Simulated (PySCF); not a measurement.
# Solver options tried on Fr²⁺

Aim: find out which solver settings change the answer for Fr²⁺.

Computed with PySCF 2.14.0. Level: each script names its method and basis.

9 further runs of the same task are left out: 1 for a known fault of the program, 8 that didn't finish.

**1. The atom**

Fr²⁺: 1 atom, charge 2, spin multiplicity 2.

**2. Base script**

input.py reads:

```python
from pyscf import gto, scf

mol = gto.M(
    atom='Fr 0 0 0',
    basis='crenbl',
    ecp={'Fr': 'crenbl'},
    charge=2,
    spin=1,
    symmetry=True,
    verbose=4,
)
mf = scf.UHF(mol)
mf.kernel()
mf.dip_moment()
print('orbital energies (hartree):', [e[max(0, n-3):n+3].round(4) for e, n in zip(mf.mo_energy, mol.nelec)])
```

Command:

```
$ OMP_NUM_THREADS=1 python input.py
```

The log of this run is left out.

It gives: E(SCF) = -18.025975 Eh, 7 cycles, ⟨S²⟩ = 0.750.

**3. Initial guess mod_huckel**

Edit 1 changes initial guess: minao → mod_huckel.

input.py, as its differences from that of step 2:

```diff
@@ -12,2 +12,3 @@
 mf = scf.UHF(mol)
+mf.init_guess = 'mod_huckel'
 mf.kernel()
```

Command:

```
$ OMP_NUM_THREADS=1 python input.py
```

Output, shortened:

```text
[lines on the frontier levels of each cycle are left out]
PySCF version 2.14.0

[INPUT] verbose = 4
[INPUT] num. atoms = 1
[INPUT] num. electrons = 7
[INPUT] charge = 2
[INPUT] spin (= nelec alpha-beta = 2S) = 1
[INPUT] symmetry True subgroup None
[INPUT] Mole.unit = angstrom
[INPUT] Symbol           X                Y                Z      unit          X                Y                Z       unit  Magmom
[INPUT]  1 Fr     0.000000000000   0.000000000000   0.000000000000 AA    0.000000000000   0.000000000000   0.000000000000 Bohr   0.0

nuclear repulsion = 0
point group symmetry = SO3
symmetry origin: [0. 0. 0.]
symmetry axis x: [1. 0. 0.]
symmetry axis y: [0. 1. 0.]
symmetry axis z: [0. 0. 1.]
num. orbitals of irrep s+0 = 5
num. orbitals of irrep p-1 = 5
num. orbitals of irrep p+0 = 5
num. orbitals of irrep p+1 = 5
num. orbitals of irrep d-2 = 4
num. orbitals of irrep d-1 = 4
num. orbitals of irrep d+0 = 4
num. orbitals of irrep d+1 = 4
num. orbitals of irrep d+2 = 4
number of shells = 14
number of NR pGTOs = 40
number of NR cGTOs = 40
basis = crenbl
ecp = {'Fr': 'crenbl'}

******** <class 'pyscf.scf.uhf_symm.SymAdaptedUHF'> ********
method = SymAdaptedUHF
initial guess = mod_huckel
damping factor = 0
level_shift factor = 0
DIIS = <class 'pyscf.scf.diis.CDIIS'>
diis_start_cycle = 1
diis_space = 8
diis_damp = 0
SCF conv_tol = 1e-09
SCF conv_tol_grad = None
SCF max_cycles = 50
direct_scf = True
direct_scf_tol = 1e-13
number electrons alpha = 4  beta = 3
Freeze 0 electrons in irreps []
    7 free electrons in irreps s+0 p-1 p+0 p+1 d-2 d-1 d+0 d+1 d+2
Set gradient conv threshold to 3.16228e-05
Initial guess from on-the-fly Huckel, doi:10.1021/acs.jctc.8b01089,
employing the updated GWH rule from doi:10.1021/ja00480a005.
Spherically averaged atomic HF for {'Fr'}

******** <class 'pyscf.scf.atom_hf.AtomSphAverageRHF'> ********
method = AtomSphAverageRHF
initial guess = minao
damping factor = 0
level_shift factor = 0
DIIS = <class 'pyscf.scf.diis.CDIIS'>
diis_start_cycle = 1
diis_space = 8
diis_damp = 0
SCF conv_tol = 1e-09
SCF conv_tol_grad = None
SCF max_cycles = 50
direct_scf = True
direct_scf_tol = 1e-13
atom = Fr
Set gradient conv threshold to 3.16228e-05
Initial guess from minao.
init E= -10.905024287017
cycle= 1 E= -18.8835365787001  delta_E= -7.98  |g|=    0  |ddm|= 46.4
cycle= 2 E= -18.9028571996639  delta_E= -0.0193  |g|=    0  |ddm|= 7.37
cycle= 3 E= -18.9029957783575  delta_E= -0.000139  |g|=    0  |ddm|= 1.18
cycle= 4 E= -18.9029969403057  delta_E= -1.16e-06  |g|=    0  |ddm|= 0.0676
cycle= 5 E= -18.9029969811934  delta_E= -4.09e-08  |g|=    0  |ddm|= 0.00926
cycle= 6 E= -18.9029969816179  delta_E= -4.24e-10  |g|=    0  |ddm|= 0.00153
Extra cycle  E= -18.9029969816257  delta_E= -7.82e-12  |g|=    0  |ddm|= 0.000193
Atomic HF for atom  Fr  converged. SCF energy = -18.9029969816257

init E= -17.9989453748285
cycle= 1 E= -18.0256825628071  delta_E= -0.0267  |g|= 0.0196  |ddm|= 1.63
cycle= 2 E= -18.025960539715  delta_E= -0.000278  |g|= 0.00383  |ddm|= 0.747
cycle= 3 E= -18.0259745916089  delta_E= -1.41e-05  |g|= 0.000542  |ddm|= 0.141
cycle= 4 E= -18.0259749192071  delta_E= -3.28e-07  |g|= 8.8e-05  |ddm|= 0.00807
cycle= 5 E= -18.0259749277244  delta_E= -8.52e-09  |g|= 6.18e-06  |ddm|= 0.00148
cycle= 6 E= -18.0259749277633  delta_E= -3.89e-11  |g|= 7.07e-07  |ddm|= 0.00012
Extra cycle  E= -18.0259749277638  delta_E= -5.26e-13  |g|= 1.97e-07  |ddm|= 3.94e-06
converged SCF energy = -18.0259749277638  <S^2> = 0.75017139  2S+1 = 2.0001714

WARN: System has nonzero charge 2; the dipole moment is origin-dependent.
Location of origin: [0. 0. 0.]

Dipole moment(X, Y, Z, Debye):  0.00000,  0.00000,  0.00000
orbital energies (hartree): [array([-1.2179, -1.1586, -1.1586, -0.3268, -0.2807, -0.2807]), array([-1.8259, -1.1281, -1.1281, -0.7646, -0.3215, -0.2569])]
```

Wall time 1.1 s (1 thread of Arm Neoverse N1, shared host).

Outcome: E(SCF) = -18.025975 Eh (no change), 6 cycles, ⟨S²⟩ = 0.750.

**4. Initial guess atom**

Edit 2 changes initial guess: minao → atom.

input.py, as its differences from that of step 2:

```diff
@@ -12,2 +12,3 @@
 mf = scf.UHF(mol)
+mf.init_guess = 'atom'
 mf.kernel()
```

Command:

```
$ OMP_NUM_THREADS=1 python input.py
```

Output, shortened:

```text
[lines on the frontier levels of each cycle are left out]
[... 35 set-up lines left out, the same as in an earlier log ...]
initial guess = atom
[... 34 set-up lines left out, the same as in an earlier log ...]
init E= -10.905024287017
cycle= 1 E= -18.8835365787001  delta_E= -7.98  |g|=    0  |ddm|= 46.4
cycle= 2 E= -18.9028571996639  delta_E= -0.0193  |g|=    0  |ddm|= 7.37
cycle= 3 E= -18.9029957783575  delta_E= -0.000139  |g|=    0  |ddm|= 1.18
cycle= 4 E= -18.9029969403057  delta_E= -1.16e-06  |g|=    0  |ddm|= 0.0676
cycle= 5 E= -18.9029969811934  delta_E= -4.09e-08  |g|=    0  |ddm|= 0.00926
cycle= 6 E= -18.9029969816179  delta_E= -4.24e-10  |g|=    0  |ddm|= 0.00153
Extra cycle  E= -18.9029969816257  delta_E= -7.82e-12  |g|=    0  |ddm|= 0.000193
Atomic HF for atom  Fr  converged. SCF energy = -18.9029969816257

init E= -18.9029969816257

cycle= 1 E= -17.9989452873038  delta_E= 0.904  |g|= 0.181  |ddm|= 2.76
cycle= 2 E= -18.0256825605124  delta_E= -0.0267  |g|= 0.0196  |ddm|= 1.63
cycle= 3 E= -18.0259619360887  delta_E= -0.000279  |g|= 0.00361  |ddm|= 0.758
cycle= 4 E= -18.0259745936291  delta_E= -1.27e-05  |g|= 0.000541  |ddm|= 0.13
cycle= 5 E= -18.0259749193384  delta_E= -3.26e-07  |g|= 8.73e-05  |ddm|= 0.00814
cycle= 6 E= -18.0259749277243  delta_E= -8.39e-09  |g|= 6.18e-06  |ddm|= 0.00145
cycle= 7 E= -18.0259749277633  delta_E= -3.9e-11  |g|= 7.05e-07  |ddm|= 0.000119
Extra cycle  E= -18.0259749277638  delta_E= -5.01e-13  |g|= 1.96e-07  |ddm|= 4.31e-06
converged SCF energy = -18.0259749277638  <S^2> = 0.75017139  2S+1 = 2.0001714

WARN: System has nonzero charge 2; the dipole moment is origin-dependent.
Location of origin: [0. 0. 0.]

Dipole moment(X, Y, Z, Debye):  0.00000,  0.00000,  0.00000
orbital energies (hartree): [array([-1.2179, -1.1586, -1.1586, -0.3268, -0.2807, -0.2807]), array([-1.8259, -1.1281, -1.1281, -0.7646, -0.3215, -0.2569])]
```

Run time: 1.1 s. Hardware: 1 thread of Arm Neoverse N1, shared host.

Result: E(SCF) = -18.025975 Eh (no change), 7 cycles, ⟨S²⟩ = 0.750.

**5. Cycle limit 200**

Edit 3 changes cycle limit: 50 → 200.

input.py, as its differences from that of step 2:

```diff
@@ -12,2 +12,3 @@
 mf = scf.UHF(mol)
+mf.max_cycle = 200
 mf.kernel()
```

Command:

```
$ OMP_NUM_THREADS=1 python input.py
```

Output, shortened:

```text
[lines on the frontier levels of each cycle are left out]
[... 44 set-up lines left out, the same as in an earlier log ...]
SCF max_cycles = 200
[... 6 set-up lines left out, the same as in an earlier log ...]
init E= -10.9050242870171

cycle= 1 E= -17.9897725860785  delta_E= -7.08  |g|= 0.382  |ddm|= 33.5
cycle= 2 E= -18.0258656735618  delta_E= -0.0361  |g|= 0.013  |ddm|= 4.32
cycle= 3 E= -18.0259687776927  delta_E= -0.000103  |g|= 0.00232  |ddm|= 0.132
cycle= 4 E= -18.0259746116431  delta_E= -5.83e-06  |g|= 0.000524  |ddm|= 0.0307
cycle= 5 E= -18.0259749230972  delta_E= -3.11e-07  |g|= 6.6e-05  |ddm|= 0.00751
cycle= 6 E= -18.0259749277371  delta_E= -4.64e-09  |g|= 5.05e-06  |ddm|= 0.00102
cycle= 7 E= -18.0259749277637  delta_E= -2.66e-11  |g|= 4.4e-07  |ddm|= 5.39e-05
Extra cycle  E= -18.0259749277638  delta_E= -1.71e-13  |g|= 1.15e-07  |ddm|= 4e-06
converged SCF energy = -18.0259749277638  <S^2> = 0.7501714  2S+1 = 2.0001714

WARN: System has nonzero charge 2; the dipole moment is origin-dependent.
Location of origin: [0. 0. 0.]

Dipole moment(X, Y, Z, Debye):  0.00000,  0.00000,  0.00000
orbital energies (hartree): [array([-1.2179, -1.1586, -1.1586, -0.3268, -0.2807, -0.2807]), array([-1.8259, -1.1281, -1.1281, -0.7646, -0.3215, -0.2569])]
```

It took 1.1 s on 1 thread of Arm Neoverse N1, shared host.

This run: E(SCF) = -18.025975 Eh (no change), 7 cycles, ⟨S²⟩ = 0.750.

**6. Side by side**

| run | E(SCF) (hartree) | from base (eV) | cycles | gap, α spin (eV) |
| --- | --- | --- | --- | --- |
| base | -18.025975 | 0 | 7 | 22.63 |
| initial guess mod_huckel | -18.025975 | 0.0000 | 6 | 22.63 |
| initial guess atom | -18.025975 | 0.0000 | 7 | 22.63 |
| cycle limit 200 | -18.025975 | 0.0000 | 7 | 22.63 |

Wall time on 1 thread of Arm Neoverse N1, shared host, start-up included: base 1.1 s; initial guess mod_huckel 1.1 s; initial guess atom 1.1 s; cycle limit 200 1.1 s.

Distance from each run's final energy (log10 hartree) by cycle:

| run | cycle 1 | cycle 2 | cycle 3 | cycle 5 | cycle 8 | cycle 12 |
| --- | --- | --- | --- | --- | --- | --- |
| base | -1.4 | -4.0 | -5.2 | -8.3 | done | done |
| initial guess mod_huckel | -3.5 | -4.8 | -6.5 | -10.4 | done | done |
| initial guess atom | -1.6 | -3.5 | -4.9 | -8.1 | done | done |
| cycle limit 200 | -1.4 | -4.0 | -5.2 | -8.3 | done | done |

**Reading.** No change of the SCF energy comes from initial guess mod_huckel or initial guess atom or cycle limit 200. With initial guess mod_huckel, initial guess atom, cycle limit 200 the path hardly changes: 6 to 7 cycles against 7.
